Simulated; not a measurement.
# Ce²⁺ in [Xe] 4f2: an all-electron calculation

Aim: the levels, the sizes of the orbitals and the parts of the energy of the cerium ion Ce2+.

Program: a radial shooting solver on a logarithmic mesh, Libxc functionals. Level of theory: Dirac Kohn-Sham, LDA (Slater exchange, VWN5 correlation), spin-unpolarised, spherical densities, finite nucleus; open shells fill j = l - 1/2 first. These are calculated values, not measurements, unless marked.

## Step 1: The system

* element: cerium (Z = 58)
* charge: +2
* electrons: 56
* configuration: [Xe] 4f2
* nuclear rms radius: 4.8771 fm

In the logs a row gives level, spin channel, occupation and eigenvalue; Etot, Ekin, Encl (electron-nucleus), Eh (Hartree) and Exc are energies, all in hartree; err is the last residual, it the number of iterations.

## Step 2: The calculation

Settings of this run:

```text
Z 58
configuration [Xe] 4f2 6s0 5d0 6p0 5f0
relativity Dirac
functional lda,vwn5
spin unpolarised
j_filling energy
nucleus finite rms 4.8771 fm
c 137.035999084
```

What it wrote:

```text
1s1/2   1   2.0000       -1477.19644924
2s1/2   1   2.0000        -236.64857201
2p1/2   1   2.0000        -223.56272841
2p3/2   1   4.0000        -207.16990310
3s1/2   1   2.0000         -51.07354454
3p1/2   1   2.0000         -45.51644007
3p3/2   1   4.0000         -42.29583009
3d3/2   1   4.0000         -32.53842472
3d5/2   1   6.0000         -31.84573109
4s1/2   1   2.0000         -10.48516263
4p1/2   1   2.0000          -8.42413094
4p3/2   1   4.0000          -7.73233005
4d3/2   1   4.0000          -4.34626888
4d5/2   1   6.0000          -4.22605995
4f5/2   1   2.0000          -0.48973726
4f7/2   1   0.0000          -0.47904393
5s1/2   1   2.0000          -1.84323856
5p1/2   1   2.0000          -1.29294970
5p3/2   1   4.0000          -1.19619461
6s1/2   1   0.0000          -0.47646300
5d3/2   1   0.0000          -0.50136408
5d5/2   1   0.0000          -0.49296348
6p1/2   1   0.0000          -0.35167922
6p3/2   1   0.0000          -0.33616404
5f5/2   1   0.0000          -0.14429834
5f7/2   1   0.0000          -0.14398958
Etot -8857.630545392409
Ekin 9499.521856792102
Encl -21567.17092195574
Eh 3413.4835955065023
Exc -203.46507573527188
err 6.740178458857713e-09
it 14
```

## Step 3: Radial structure

Sizes of the orbitals, from the radial functions (bohr):

```tsv
level	occupation	energy (eV)	<r>	outermost maximum (interpolated)	90 % within	nodes
1s1/2	2	-40197	0.02459	0.0158	0.0443	0
2s1/2	2	-6439.5	0.1048	0.0893	0.163	1
2p1/2	2	-6083.5	0.08797	0.0680	0.145	0
2p3/2	4	-5637.4	0.09418	0.0732	0.153	0
3s1/2	2	-1389.8	0.2787	0.255	0.410	2
3p1/2	2	-1238.6	0.2683	0.242	0.403	1
3p3/2	4	-1150.9	0.2805	0.253	0.420	1
3d3/2	4	-885.42	0.2514	0.203	0.394	0
3d5/2	6	-866.57	0.2552	0.206	0.399	0
4s1/2	2	-285.32	0.6390	0.594	0.919	3
4p1/2	2	-229.23	0.6581	0.603	0.959	2
4p3/2	4	-210.41	0.6861	0.628	0.999	2
4d3/2	4	-118.27	0.7443	0.650	1.12	1
4d5/2	6	-115.00	0.7544	0.658	1.14	1
5s1/2	2	-50.157	1.541	1.39	2.22	4
5p1/2	2	-35.183	1.736	1.52	2.54	3
5p3/2	4	-32.550	1.819	1.59	2.66	3
5d3/2	0	-13.643	2.640	2.18	4.00	2
5d5/2	0	-13.414	2.677	2.21	4.05	2
4f5/2	2	-13.326	1.209	0.725	2.16	0
4f7/2	0	-13.035	1.225	0.731	2.19	0
6s1/2	0	-12.965	3.728	3.40	5.32	5
6p1/2	0	-9.570	4.406	3.99	6.33	4
6p3/2	0	-9.147	4.577	4.16	6.57	4
5f5/2	0	-3.927	7.183	6.21	10.8	1
5f7/2	0	-3.918	7.208	6.24	10.8	1
```

Radial density 4πr²ρ:

```tsv
r (bohr)	4πr²ρ (e/bohr)
0.000867	2.190
0.00135	4.601
0.00209	9.370
0.00325	18.19
0.00504	32.80
0.00783	52.80
0.0122	71.73
0.0189	77.31
0.0293	69.16
0.0455	76.06
0.0706	99.05
0.110	83.00
0.170	78.49
0.264	75.01
0.411	31.91
0.638	36.06
0.990	15.16
1.54	7.729
2.39	2.471
3.71	0.1594
```

Radial Coulomb (F) and exchange (G) integrals, eV:

```tsv
integral	shells	value
F0	4f5/2, 4f5/2	21.344
F2	4f5/2, 4f5/2	9.599
F4	4f5/2, 4f5/2	5.920
F6	4f5/2, 4f5/2	4.230
F0	4f5/2, 5p3/2	15.463
F2	4f5/2, 5p3/2	5.918
G2	4f5/2, 5p3/2	3.738
G4	4f5/2, 5p3/2	2.754
F0	4f5/2, 5p1/2	16.020
F2	4f5/2, 5p1/2	6.300
```

X-ray form factor f at sin θ/λ (1/Å): 0.05: 55.22, 0.15: 50.04, 0.25: 43.34, 0.4: 35.24, 0.6: 27.78, 1: 18.87, 1.5: 13.75.

## Step 4: Summary of results

```
                        quantity                   value
                    total energy      -8857.6305 hartree
exchange-correlation share of it                  2.30 %
                            −T/E                  1.0725
          highest occupied level       4f5/2, -13.326 eV
    most extended occupied level  5p3/2, <r> = 1.82 bohr
 radius at density 0.001 e/bohr³               3.68 bohr
    maxima of the radial density                       4
         ionisation energy, NIST   20.197 (semi-emp.) eV
```

The radial density shows 4 maxima for 5 occupied principal shells; where shells overlap, one shows as a shoulder or not at all. Relativity lifts −T/E to 1.072. The top level binds by 13.326 eV, 66 % of the NIST ionisation energy of 20.197 eV; the potential of a semilocal functional falls off too fast, so its top eigenvalue is too shallow. Spin polarisation and multiplet splitting are left out.

Time and hardware: the run behind this took 0.17 s of wall time on one thread (processor not recorded).
